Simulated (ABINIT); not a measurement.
# MoRu (P-6m2) in ABINIT: equation of state

How stiff is MoRu in PBEsol, and what volume does it want? The cell is scaled to several volumes.

Program: ABINIT 10.8.3 (patched build). These are calculated values, not measurements. Logs are shortened: lines on timing, memory, paths and dates and some standing lists are left out, and cuts for length are marked. The log counts tension as positive stress, the text compression.

## (1) Starting point

The structure is hexagonal, space group P-6m2 (No. 187). Conventional cell: a = 2.777 Å, b = 2.777 Å, c = 4.464 Å, α = 90.00°, β = 90.00°, γ = 120.00°. Ru (site symmetry -6m2) has 6 Mo at 2.75 Å and 6 Ru at 2.78 Å as nearest neighbours. Around Mo (site symmetry -6m2) lie 6 Ru at 2.75 Å and 6 Mo at 2.78 Å.

The cell comes from a database or a generator and needn't be the stable form of this composition.

## (2) Equation of state, PBEsol

File run.abi:

```
# Datasets: one volume each
ndtset 7
getwfk -1
scalecart1 3*0.9795861087
scalecart2 3*0.9864848297
scalecart3 3*0.9932883884
scalecart4 3*1.0000000000
scalecart5 3*1.0066227096
scalecart6 3*1.0131594038
scalecart7 3*1.0196128224

# Pseudopotentials
pp_dirpath "./"
pseudos "Ru.upf, Mo.upf"

# Structure
acell 2.777414796 2.777414796 4.463707 Angstrom
rprim
     1.0000000000     0.0000000000     0.0000000000
    -0.5000000000     0.8660254038     0.0000000000
     0.0000000000     0.0000000000     1.0000000000
ntypat 2
znucl 44 42
natom 2
typat 1 2
xred
     0.3333333333     0.6666666667     0.5000000000
     0.6666666667     0.3333333333     0.0000000000

# Plane-wave basis
ecut 42.0

# k points
kptopt 1
ngkpt 11 11 6
nshiftk 1
shiftk 0.0 0.0 0.0

# Exchange and correlation
ixc -116133

# Bands and occupations
nband 19
occopt 3
tsmear 0.05 eV

# SCF cycle
nstep 100
tolvrs 1.0e-10

# Output
iomode 3
prtwf 1
prtden 0
prteig 0
prtebands 0
enunit 2
```

Potentials or basis: PseudoDojo NC SR PBEsol v0.4.1 standard.

Command:

```
$ abinit run.abi > log 2>&1
```

run.abo:

```text
.Version 10.8.3 of ABINIT
 DATASET    1 : space group P-6 m 2 (#187); Bravais hP (primitive hexag.)
================================================================================
 Values of the parameters that define the memory need for DATASET  1.
     intxc =       0    ionmov =       0      iscf =       7    lmnmax =       6
     lnmax =       6     mgfft =      50  mpssoang =       3    mqgrid =    3001
     natom =       2  nloc_mem =       1    nspden =       1   nspinor =       1
    nsppol =       1      nsym =      12    n1xccc =    2501    ntypat =       2
    occopt =       3   xclevel =       2
       mpw =        2486          nfft =       45000          nkpt =          64
================================================================================
================================================================================
[... 61 lines left out ...]
 DATASET    7 : space group P-6 m 2 (#187); Bravais hP (primitive hexag.)
================================================================================
 Values of the parameters that define the memory need for DATASET  7.
     intxc =       0    ionmov =       0      iscf =       7    lmnmax =       6
     lnmax =       6     mgfft =      54  mpssoang =       3    mqgrid =    3001
     natom =       2  nloc_mem =       1    nspden =       1   nspinor =       1
    nsppol =       1      nsym =      12    n1xccc =    2501    ntypat =       2
    occopt =       3   xclevel =       2
       mpw =        2792          nfft =       55296          nkpt =          64
================================================================================
================================================================================

--------------------------------------------------------------------------------
------------- Echo of variables that govern the present computation ------------
--------------------------------------------------------------------------------
 -outvars: echo values of preprocessed input variables --------
            acell      5.2485533025E+00  5.2485533025E+00  8.4351837363E+00 Bohr
              amu      1.01070000E+02  9.59400000E+01
             ecut      4.20000000E+01 Hartree
           enunit           2
           getwfk          -1
                       outvar_i_n : Printing only first  50 k-points.
              ixc     -116133
           jdtset        1    2    3    4    5    6    7
                       outvar_i_n : Printing only first  50 k-points.
         kptrlatt       11    0    0      0   11    0      0    0    6
          kptrlen1     4.95779329E+01
          kptrlen2     4.99270847E+01
          kptrlen3     5.02714204E+01
          kptrlen4     5.06111024E+01
          kptrlen5     5.09462851E+01
          kptrlen6     5.12771144E+01
          kptrlen7     5.16037290E+01
            natom           2
            nband          19
           ndtset           7
            ngfft1         30      30      50
            ngfft2         32      32      50
            ngfft3         32      32      50
            ngfft4         32      32      50
            ngfft5         32      32      50
            ngfft6         32      32      50
            ngfft7         32      32      54
             nkpt          64
            nstep         100
             nsym          12
           ntypat           2
                       prtocc : prtvol=0, do not print more k-points.
           occopt           3
           prtden           0
        prtebands           0
           prteig           0
            rprim1     9.7958610870E-01  0.0000000000E+00  0.0000000000E+00
                      -4.8979305435E-01  8.4834645534E-01  0.0000000000E+00
                       0.0000000000E+00  0.0000000000E+00  9.7958610870E-01
            rprim2     9.8648482970E-01  0.0000000000E+00  0.0000000000E+00
                      -4.9324241485E-01  8.5432092298E-01  0.0000000000E+00
                       0.0000000000E+00  0.0000000000E+00  9.8648482970E-01
            rprim3     9.9328838840E-01  0.0000000000E+00  0.0000000000E+00
                      -4.9664419420E-01  8.6021297765E-01  0.0000000000E+00
                       0.0000000000E+00  0.0000000000E+00  9.9328838840E-01
            rprim4     1.0000000000E+00  0.0000000000E+00  0.0000000000E+00
                      -5.0000000000E-01  8.6602540380E-01  0.0000000000E+00
                       0.0000000000E+00  0.0000000000E+00  1.0000000000E+00
            rprim5     1.0066227096E+00  0.0000000000E+00  0.0000000000E+00
                      -5.0331135480E-01  8.7176083856E-01  0.0000000000E+00
                       0.0000000000E+00  0.0000000000E+00  1.0066227096E+00
            rprim6     1.0131594038E+00  0.0000000000E+00  0.0000000000E+00
                      -5.0657970190E-01  8.7742178179E-01  0.0000000000E+00
                       0.0000000000E+00  0.0000000000E+00  1.0131594038E+00
            rprim7     1.0196128224E+00  0.0000000000E+00  0.0000000000E+00
                      -5.0980641120E-01  8.8301060624E-01  0.0000000000E+00
                       0.0000000000E+00  0.0000000000E+00  1.0196128224E+00
          spgroup         187
           tolvrs      1.00000000E-10
           tsmear      1.83746611E-03 Hartree
            typat      1  2
                       outvars : Printing only first  50 k-points.
           xangst1    -1.3603589375E-10  1.5708066649E+00  2.1862926853E+00
                       1.3603584760E+00  7.8540333248E-01  0.0000000000E+00
           xangst2    -1.3699390743E-10  1.5818690481E+00  2.2016896199E+00
                       1.3699387809E+00  7.9093452409E-01  0.0000000000E+00
           xangst3    -1.3793868508E-10  1.5927788346E+00  2.2168741662E+00
                       1.3793869332E+00  7.9638941736E-01  0.0000000000E+00
           xangst4    -1.3887078859E-10  1.6035411802E+00  2.2318535000E+00
                       1.3887073979E+00  8.0177059016E-01  0.0000000000E+00
           xangst5    -1.3979064578E-10  1.6141609678E+00  2.2466344176E+00
                       1.3979044037E+00  8.0708048394E-01  0.0000000000E+00
           xangst6    -1.4069834130E-10  1.6246428261E+00  2.2612233614E+00
                       1.4069819593E+00  8.1232141311E-01  0.0000000000E+00
           xangst7    -1.4159437073E-10  1.6349911486E+00  2.2756264463E+00
                       1.4159438694E+00  8.1749557435E-01  0.0000000000E+00
            xcart1    -2.5707058248E-10  2.9683943934E+00  4.1314944062E+00
                       2.5707049527E+00  1.4841971968E+00  0.0000000000E+00
            xcart2    -2.5888096595E-10  2.9892992680E+00  4.1605903958E+00
                       2.5888091051E+00  1.4946496341E+00  0.0000000000E+00
            xcart3    -2.6066633697E-10  3.0099157766E+00  4.1892850296E+00
                       2.6066635254E+00  1.5049578884E+00  0.0000000000E+00
            xcart4    -2.6242775732E-10  3.0302536623E+00  4.2175918681E+00
                       2.6242766510E+00  1.5151268312E+00  0.0000000000E+00
            xcart5    -2.6416603550E-10  3.0503221523E+00  4.2455237543E+00
                       2.6416564731E+00  1.5251610762E+00  0.0000000000E+00
            xcart6    -2.6588133143E-10  3.0701299938E+00  4.2730928626E+00
                       2.6588105671E+00  1.5350649970E+00  0.0000000000E+00
            xcart7    -2.6757458165E-10  3.0896854892E+00  4.3003107484E+00
                       2.6757461229E+00  1.5448427447E+00  0.0000000000E+00
             xred      3.3333333330E-01  6.6666666670E-01  5.0000000000E-01
                       6.6666666663E-01  3.3333333337E-01  0.0000000000E+00
            znucl       44.00000   42.00000

================================================================================

 chkinp: Checking input parameters for consistency, jdtset=   1.

 chkinp: Checking input parameters for consistency, jdtset=   2.
[... 29 lines left out ...]
 getcut: wavevector=  0.0000  0.0000  0.0000  ngfft=  30  30  50
         ecut(hartree)=     42.000   => boxcut(ratio)=   2.00157

--- Pseudopotential description ------------------------------------------------
- pspini: atom type   1  psp file is ./Ru.upf
12 -116133 2 -1 1584                          pspcod,pspxc,lmax,lloc,mmax
     nproj     2     2     2

- pspini: atom type   2  psp file is ./Mo.upf
12 -116133 2 -1 1640                          pspcod,pspxc,lmax,lloc,mmax
     nproj     2     2     2

   1.08581326E+03                                ecore*ucvol(ha*bohr**3)
--------------------------------------------------------------------------------

================================================================================

--- !BeginCycle
iteration_state: {dtset: 1, }
solver: {iscf: 7, nstep: 100, nline: 4, wfoptalg: 0, }
tolerances: {tolvrs: 1.00E-10, }
...
[... 1088 lines left out ...]
-Cartesian components of stress tensor (GPa)         [Pressure= -2.3778E+01 GPa]
- sigma(1 1)=  2.29311940E+01  sigma(3 2)=  0.00000000E+00
- sigma(2 2)=  2.29311940E+01  sigma(3 1)=  0.00000000E+00
- sigma(3 3)=  2.54730611E+01  sigma(2 1)=  0.00000000E+00

== END DATASET(S) ==============================================================
================================================================================

 -outvars: echo values of variables after computation  --------
            acell      5.2485533025E+00  5.2485533025E+00  8.4351837363E+00 Bohr
           etotal1    -1.7129505903E+02
           etotal2    -1.7129556467E+02
           etotal3    -1.7129520208E+02
           etotal4    -1.7129406444E+02
           etotal5    -1.7129223542E+02
           etotal6    -1.7128978996E+02
           etotal7    -1.7128679560E+02
            fcart1     1.0725729942E-25 -3.0962515345E-26 -0.0000000000E+00
                      -1.0725729942E-25  3.0962515345E-26 -0.0000000000E+00
            fcart2     2.0802192155E-28  1.2010151240E-28 -0.0000000000E+00
                      -2.0802192155E-28 -1.2010151240E-28 -0.0000000000E+00
            fcart3     1.0329853457E-28  5.9639436740E-29 -0.0000000000E+00
                      -1.0329853457E-28 -5.9639436740E-29 -0.0000000000E+00
            fcart4    -2.0521046985E-28 -1.1847832001E-28 -0.0000000000E+00
                       2.0521046985E-28  1.1847832001E-28 -0.0000000000E+00
            fcart5    -2.0386036188E-28 -1.1769883481E-28 -0.0000000000E+00
                       2.0386036188E-28  1.1769883481E-28 -0.0000000000E+00
[... 38 lines left out ...]
                       0.0000000000E+00  0.0000000000E+00  0.0000000000E+00
           xangst1    -1.3603589375E-10  1.5708066649E+00  2.1862926853E+00
                       1.3603584760E+00  7.8540333248E-01  0.0000000000E+00
           xangst2    -1.3699390743E-10  1.5818690481E+00  2.2016896199E+00
                       1.3699387809E+00  7.9093452409E-01  0.0000000000E+00
           xangst3    -1.3793868508E-10  1.5927788346E+00  2.2168741662E+00
                       1.3793869332E+00  7.9638941736E-01  0.0000000000E+00
           xangst4    -1.3887078859E-10  1.6035411802E+00  2.2318535000E+00
                       1.3887073979E+00  8.0177059016E-01  0.0000000000E+00
           xangst5    -1.3979064578E-10  1.6141609678E+00  2.2466344176E+00
                       1.3979044037E+00  8.0708048394E-01  0.0000000000E+00
           xangst6    -1.4069834130E-10  1.6246428261E+00  2.2612233614E+00
                       1.4069819593E+00  8.1232141311E-01  0.0000000000E+00
           xangst7    -1.4159437073E-10  1.6349911486E+00  2.2756264463E+00
                       1.4159438694E+00  8.1749557435E-01  0.0000000000E+00
             xred      3.3333333330E-01  6.6666666670E-01  5.0000000000E-01
                       6.6666666663E-01  3.3333333337E-01  0.0000000000E+00
 Calculation completed.
```

It took 9.4 min on 1 thread of Arm Neoverse V2, shared host; peak memory 0.15 GiB.

What came out:

- Equilibrium volume: 14.33 Å³/atom
- Bulk modulus at fixed shape and positions: 303 GPa
- Pressure derivative of the bulk modulus: 4.5

Energy against volume, from the lowest point:
| volume (Å³/atom) | energy (meV/atom) |
| --- | --- |
| 14.015 | 6.88 |
| 14.314 | 0.00 |
| 14.612 | 4.93 |
| 14.910 | 20.41 |
| 15.208 | 45.30 |
| 15.506 | 78.57 |
| 15.805 | 119.31 |

Caveat: pressures at fixed basis lie under the slope of the energies; the cell was scaled at fixed shape and fractional positions, which overstates the stiffness of a crystal with free parameters, most of all of layers and chains.
